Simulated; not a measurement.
# EuCl2 (Pnma): which magnetic order lies lowest, part 2 of 4

Which of a few magnetic orders of EuCl2 (Pnma) is lowest at one geometry?

DFT PBE+U (U_eff = 6 eV on Eu 4f), scalar-relativistic, plane waves, PAW. Earlier steps stand in the parts before.

## (3) Antiferromagnetic, in the cell as typed

Input file input.yaml:

```yaml
crystal:
  lattice:
    - [7.5803086194, 0.0, 0.0]
    - [0.0, 4.6048045549, 0.0]
    - [0.0, 0.0, 9.112738062]
  atoms:
    - { symbol: Eu, position: [0.2435137931, 0.25, 0.8952877954], spin: 7.0 }
    - { symbol: Eu, position: [0.7564862069, 0.75, 0.1047122046], spin: -7.0 }
    - { symbol: Eu, position: [0.7435137931, 0.25, 0.6047122046], spin: 7.0 }
    - { symbol: Eu, position: [0.2564862069, 0.75, 0.3952877954], spin: -7.0 }
    - { symbol: Cl, position: [0.0138126304, 0.25, 0.1598355479] }
    - { symbol: Cl, position: [0.9861873696, 0.75, 0.8401644521] }
    - { symbol: Cl, position: [0.5138126304, 0.25, 0.3401644521] }
    - { symbol: Cl, position: [0.4861873696, 0.75, 0.6598355479] }
    - { symbol: Cl, position: [0.3594714184, 0.75, 0.0796265347] }
    - { symbol: Cl, position: [0.6405285816, 0.25, 0.9203734653] }
    - { symbol: Cl, position: [0.8594714184, 0.75, 0.4203734653] }
    - { symbol: Cl, position: [0.1405285816, 0.25, 0.5796265347] }
basis:
  ecutwfc: 420
  ecutrho_ratio: 4
kpoints:
  mp_grid: { grid: [4, 4, 2] }
hamiltonian:
  xc: pbe
  hubbard: { sites: [{ species: Eu, l: f, u_eff: 6.0 }] }
scf:
  occupations: { method: gaussian, width: 0.05 }
  lower_state_search: "off"
output:
  forces: true
  stress: true
  eigenvalues: true
  populations: true
  hubbard: { sites: [{ species: Eu, l: f }] }
magnetization:
  spin_polarized: true
checkpoint:
  read: start.run
  write: ck
  compress: false
  write_wavefunctions: false
  write_every: 100000
```

start.run holds the state that an earlier run reached from these same starting moments.

Launch:

```bash
> dft run input.yaml --threads 8 --pin off --max-ram 22528MiB --backend cpu --events-out ev --progress --plain --runs-dir out
```

The program printed:

```text
Warning: RAYON_NUM_THREADS=8 ignored (pool sized by the plan → 8); use --threads N
Eu: projections on atomic orbitals take those of the free atom [Kr 4d10] 4f7 5s2 5p6 5d0 6s2, of charge +0.00 (hamiltonian.pseudopotentials.projection_atoms); the dataset's partial waves leave at most 1.0e-3 of an orbital's norm unspanned inside its sphere
Cl: projections on atomic orbitals take those of the free atom [Ne] 3s2 3p5, of charge +0.00 (hamiltonian.pseudopotentials.projection_atoms); the dataset's partial waves leave at most 2.1e-7 of an orbital's norm unspanned inside its sphere
Engine: dft, x86_64-unknown-linux-gnu
Pseudopotentials: kind: paw
Pseudopotential: Eu, paw, valence charge 17, recommended cutoff 420 eV (normal), Eu.paw
Pseudopotential: Cl, paw, valence charge 7, recommended cutoff 420 eV (normal), Cl.paw
Functional definition: PBE
  parameter kappa = 0.804
  parameter beta = 0.06672455060314922
  exchange = pbe_x(kappa = kappa, mu = beta*pi^2/3)
  correlation = pbe_c(beta = beta)
Crystal: 12 atoms, lattice volume = 318.088 Å³
Basis set: ecut = 420 eV, 6217 PW (Γ), exchange–correlation on 108×64×128 points (8 copies of the dense FFT grid, shifted against one another)
Bands: 92, of which v1, the nominal top of the filled ones, is band 62 counted from 1 (61 counted from 0)
Symmetry: 4 space group operations
Space group: Pmc21 (ITA 26), of the structure as read, at distance tolerance 6.8e-5 Å
Magnetic group: BNS 62.443 (UNI 541), of the structure as read, at distance tolerance 6.8e-5 Å
k-points: 18 of 32 (time reversal used)
Non-local potential: Eu, projectors of the file, l = 0: 3, l = 1: 2, l = 2: 2, l = 3: 3
Non-local potential: Cl, projectors of the file, l = 0: 2, l = 1: 2, l = 2: 2
PAW form: soft (Blöchl's): semilocal exchange-correlation on the pseudo side does not see the compensation charge
PAW one-centre angular grid: Eu, 590 points (default); XC on 64 Gauss nodes
PAW one-centre angular grid: Cl, 110 points (default); XC on 64 Gauss nodes
Initial density: read from a saved state, or passed on in memory by an earlier SCF of this step, an earlier step, the calling program or the single point that the run made first
Starting moments: Σ|m| = 28 μB on 4 of 12 sites; this step starts from the density that it was given
Initial wavefunctions: pseudopotential atomic-orbital guess
Functional: x = pbe(κ = 0.804, μ = 0.2195149727645171), c = pbe(β = 0.06672455060314922)
iter 1 solved again at ethr=9.03e-8 eV; its pass at ethr=3.10e-3 eV (dr2=1.12e-4 eV) is discarded
SCF iter   1: F=—  HF=-43729.976241 eV  |F-HF|=—  |Δ(HF+E_count)|=         —  Δρ=5.95e-6 (↑5.95e-6 ↓5.91e-6)  dr2=4.45e-7  dr2_m=8.65e-9  M=0.000 μB ∫|m|=28.309 μB  β_m=0.30  ethr=9.03e-8  ⟨swp⟩=8.4  Hψ=25891  notcnv=0  defer=3
preconditioner: auto → Resta (q_TF=auto, 2.332 Å⁻¹)  ε∞=3.9  [insulator: Δε(μ)=4.160 eV  Ē_g=13.181 eV  σ=0.050 eV  W_gap=1.00  n_scr=72 (ndim 8)  ℏωp=22.4 eV  f_vac=0.014  D(μ)=0.00/eV (n_scr^D=0)  ε∞_Penn≈3.9]
spin=Collinear: Resta preconditioning applied to the charge; magnetization (m = ρ↑ − ρ↓) channel mixes plain (no charge-response kernel on spin).
SCF iter   2: F=—  HF=-43729.976639 eV  |F-HF|=—  |Δ(HF+E_count)|=   3.98e-4  Δρ=3.98e-6 (↑3.94e-6 ↓3.98e-6)  dr2=1.83e-7  dr2_m=4.62e-9  M=0.000 μB ∫|m|=28.309 μB  β_m=0.56  ethr=3.59e-10  ⟨swp⟩=2.6  Hψ=5624  notcnv=0  defer=3
SCF iter   3: F=-43729.976639 eV  HF=-43729.976639 eV  |F-HF|=3.01e-9  |Δ(HF+E_count)|=   9.36e-9  Δρ=8.62e-7 (↑8.62e-7 ↓8.34e-7)  dr2=8.53e-9  dr2_m=2.53e-10  M=0.000 μB ∫|m|=28.309 μB  ethr=8.06e-11  ⟨swp⟩=15.0  Hψ=16154  notcnv=0
SCF 1 converged in 3 iterations: F = -43729.976639 eV  dr2 = 8.53e-9
SCF converged after 3 iterations
Magnetization: 0.0000 μB (62.0000 up, 62.0000 down)
Absolute magnetization: 28.3085 μB (∫|ρ↑−ρ↓|, with the PAW one-centre terms)
Spin contamination: 14.0259 ħ² per cell (⟨S²⟩ above its minimum at these occupations)
Per-site moments (μB) at R_I (Å): [(6.88959214544046, 1.226695795146504), (-6.889592031489721, 1.2266957951465038), (6.889592145440448, 1.226695795146504), (-6.88959203148972, 1.226695795146504), (0.005574398852410897, 1.226695795146504), (-0.005574352487031172, 1.2266957951465038), (0.005574398852411437, 1.226695795146504), (-0.005574352487031985, 1.226695795146504), (0.0004610906459618302, 1.2294923978389802), (-0.00046107219620458224, 1.2294923978389798), (0.00046109064595866686, 1.2294923978389802), (-0.0004610721962051005, 1.2294923978389805)]
Free energy (F): -43729.976639 eV
Harris-Foulkes:  -43729.976639 eV  (|F-HF|=3.01e-9)
Internal energy: -43729.976639 eV  (E = F + TS)
E sigma→0 (E₀):  -43729.976639 eV
Fermi energy:    7.924953 eV
--- Per-component energies (eV) ---
  E_band       = -302.345009
  E_kinetic    = 2682.696855
  E_local      = -10443.887944  (includes V_loc(G=0)·N_el)
  E_nonlocal   = 2165.428145
  E_hartree    = 4028.459093
  E_xc         = -1562.997167
  E_vxc        = -1783.942120  (∫ρ·V_xc dr)
  E_hubbard    = 0.251302  (on-site DFT+U / exact-exchange correction)
  E_vhub       = -83.563830  (the Hubbard potential's part of the band-sum identity)
  E_paw        = -30849.868140  (= ΣΔE_a)
  E_vpaw       = -895.997266  (= ΣTr[D̂ρ^β])
  E_aug_tail   = 0.000722  (compensation charges beyond the density's cutoff)
  E_ewald      = -9750.059504
  E_smearing   = -0.000000  (= −TS)
  E_closure    = 0.000000  (closes the sum)
  Σ components = -43729.976639   (vs F -43729.976639, Δ=0.00e0)
--- Forces (eV/Å), atoms counted from 1 ---
  atom   1  Eu     0.00342765    -0.00000000     0.00175849
  atom   2  Eu    -0.00342908     0.00000000    -0.00175943
  atom   3  Eu     0.00342765    -0.00000000    -0.00175849
  atom   4  Eu    -0.00342908     0.00000000     0.00175943
  atom   5  Cl    -0.00468249    -0.00000000     0.00586765
  atom   6  Cl     0.00468391     0.00000000    -0.00586706
  atom   7  Cl    -0.00468249    -0.00000000    -0.00586765
  atom   8  Cl     0.00468391     0.00000000     0.00586706
  atom   9  Cl     0.00214000    -0.00000000     0.00300613
  atom  10  Cl    -0.00214059     0.00000000    -0.00300594
  atom  11  Cl     0.00214000    -0.00000000    -0.00300613
  atom  12  Cl    -0.00214059     0.00000000     0.00300594
  max |Σ_I F_I| component: 1.20e-6 eV/Å
--- Stress (GPa, compression-positive) ---
       -0.030340       0.000000       0.000000
        0.000000       0.018850       0.000000
        0.000000       0.000000       0.002070
  P = ⅓ Tr σ = -0.0031 GPa (-0.031 kbar)
--- Band table (eV; the first three rows and the last of 36) ---
  k-point 0 ↑: bands = ["-32.9445", "-32.9434", "-29.7920", "-29.7902", "-11.9186", "-11.8883", "-11.8652", "-11.8454", "-11.8075", "-11.8015", "-9.7789", "-9.6867", "-9.6167", "-9.5781", "-9.4643", "-9.4547", "-8.4717", "-7.9801", "-7.8852", "-7.7387", "-7.7046", "-7.6883", "-7.5915", "-7.5577", "2.5221", "2.5656", "2.6040", "2.7549", "3.0434", "3.0497", "3.0758", "3.1243", "3.2278", "3.2444", "3.3679", "3.5311", "3.5691", "3.8435", "3.9000", "3.9104", "3.9276", "4.0032", "4.1078", "4.4010", "4.4033", "4.6140", "4.6748", "4.7252", "5.6463", "5.6474", "5.6478", "5.6588", "5.6867", "5.6932", "5.7075", "5.7256", "5.7295", "5.7367", "5.7402", "5.7551", "5.8071", "5.8125", "10.0049", "10.0467", "10.1985", "10.7361", "10.9112", "10.9746", "11.4943", "11.5677", "11.6479", "11.7607", "11.7790", "11.9040", "11.9345", "12.3274", "12.3925", "12.4427", "12.4925", "12.6218", "12.6859", "13.0738", "13.4583", "13.5571", "13.5642", "13.6830", "14.6455", "14.7219", "15.3132", "15.4540", "15.5323", "15.6135"]
[... 3 lines left out ...]
Occupation matrices written to <dir>
--- Löwdin populations: 12 sites ---
  site symbol       q [e]    m [muB]
     0     Eu     16.4263     7.0397
     1     Eu     16.4263    -7.0397
     2     Eu     16.4263     7.0397
     3     Eu     16.4263    -7.0397
     4     Cl      7.2922     0.0065
     5     Cl      7.2922    -0.0065
     6     Cl      7.2922     0.0065
     7     Cl      7.2922    -0.0065
     8     Cl      7.2348     0.0006
     9     Cl      7.2348    -0.0006
    10     Cl      7.2348     0.0006
    11     Cl      7.2348    -0.0006
  spilling = 0.001508 (of n_electrons = 124.000000)
--- Occupation matrices: 4 shells (run DFT+U table (all-electron-ortho-atomic); ε = 3.99e-4) ---
  Eu0 f_4F: site group Cs (m)
  Eu0 f_4F up     Tr n = 6.9923  λ = 0.998 0.999 0.999 0.999 0.999 0.999 0.999  [7× z3 0.14 A'(0.57)]
  Eu0 f_4F dn     Tr n = 0.0133  λ = 0.001 0.001 0.002 0.002 0.002 0.003 0.003  [2× y(3x2-y2) 0.29 A'(0.50) | 3× xyz 0.33 A''(0.67) | xz2 0.78 A'(1.00) | x(x2-3y2) 0.50 A'(1.00)]
  Eu1 f_4F: site group Cs (m)
  Eu1 f_4F up     Tr n = 0.0133  λ = 0.001 0.001 0.002 0.002 0.002 0.003 0.003  [2× y(3x2-y2) 0.29 A'(0.50) | 3× xyz 0.33 A''(0.67) | xz2 0.78 A'(1.00) | x(x2-3y2) 0.50 A'(1.00)]
  Eu1 f_4F dn     Tr n = 6.9923  λ = 0.998 0.999 0.999 0.999 0.999 0.999 0.999  [7× z3 0.14 A'(0.57)]
  Eu2 f_4F: site group Cs (m)
  Eu2 f_4F up     Tr n = 6.9923  λ = 0.998 0.999 0.999 0.999 0.999 0.999 0.999  [7× z3 0.14 A'(0.57)]
  Eu2 f_4F dn     Tr n = 0.0133  λ = 0.001 0.001 0.002 0.002 0.002 0.003 0.003  [2× y(3x2-y2) 0.29 A'(0.50) | 3× xyz 0.33 A''(0.67) | xz2 0.78 A'(1.00) | x(x2-3y2) 0.50 A'(1.00)]
  Eu3 f_4F: site group Cs (m)
  Eu3 f_4F up     Tr n = 0.0133  λ = 0.001 0.001 0.002 0.002 0.002 0.003 0.003  [2× y(3x2-y2) 0.29 A'(0.50) | 3× xyz 0.33 A''(0.67) | xz2 0.78 A'(1.00) | x(x2-3y2) 0.50 A'(1.00)]
  Eu3 f_4F dn     Tr n = 6.9923  λ = 0.998 0.999 0.999 0.999 0.999 0.999 0.999  [7× z3 0.14 A'(0.57)]
  Tr n, λ and their labels are of the run-group-symmetrised matrices; stabiliser: 8 of 16 elements of G0×{1,Θ} (closed), max defect 7.1e-9 at τ = 8.5e-5
```

Run time: 16 s. Hardware: 8 threads of Intel Xeon at 2.70GHz, shared host; peak memory 2 GiB.

Read off: volume 26.507 Å³/atom, pressure 0.00 GPa, mesh gap 4.16 eV, moments in the atoms' spheres Eu 6.89, -6.89 μB.

In this order, neighbours among magnetic atoms: 4 of 12 parallel, 4 of 4 parallel (shell by shell, nearest first).

(Part 2 of 4 ends here.)
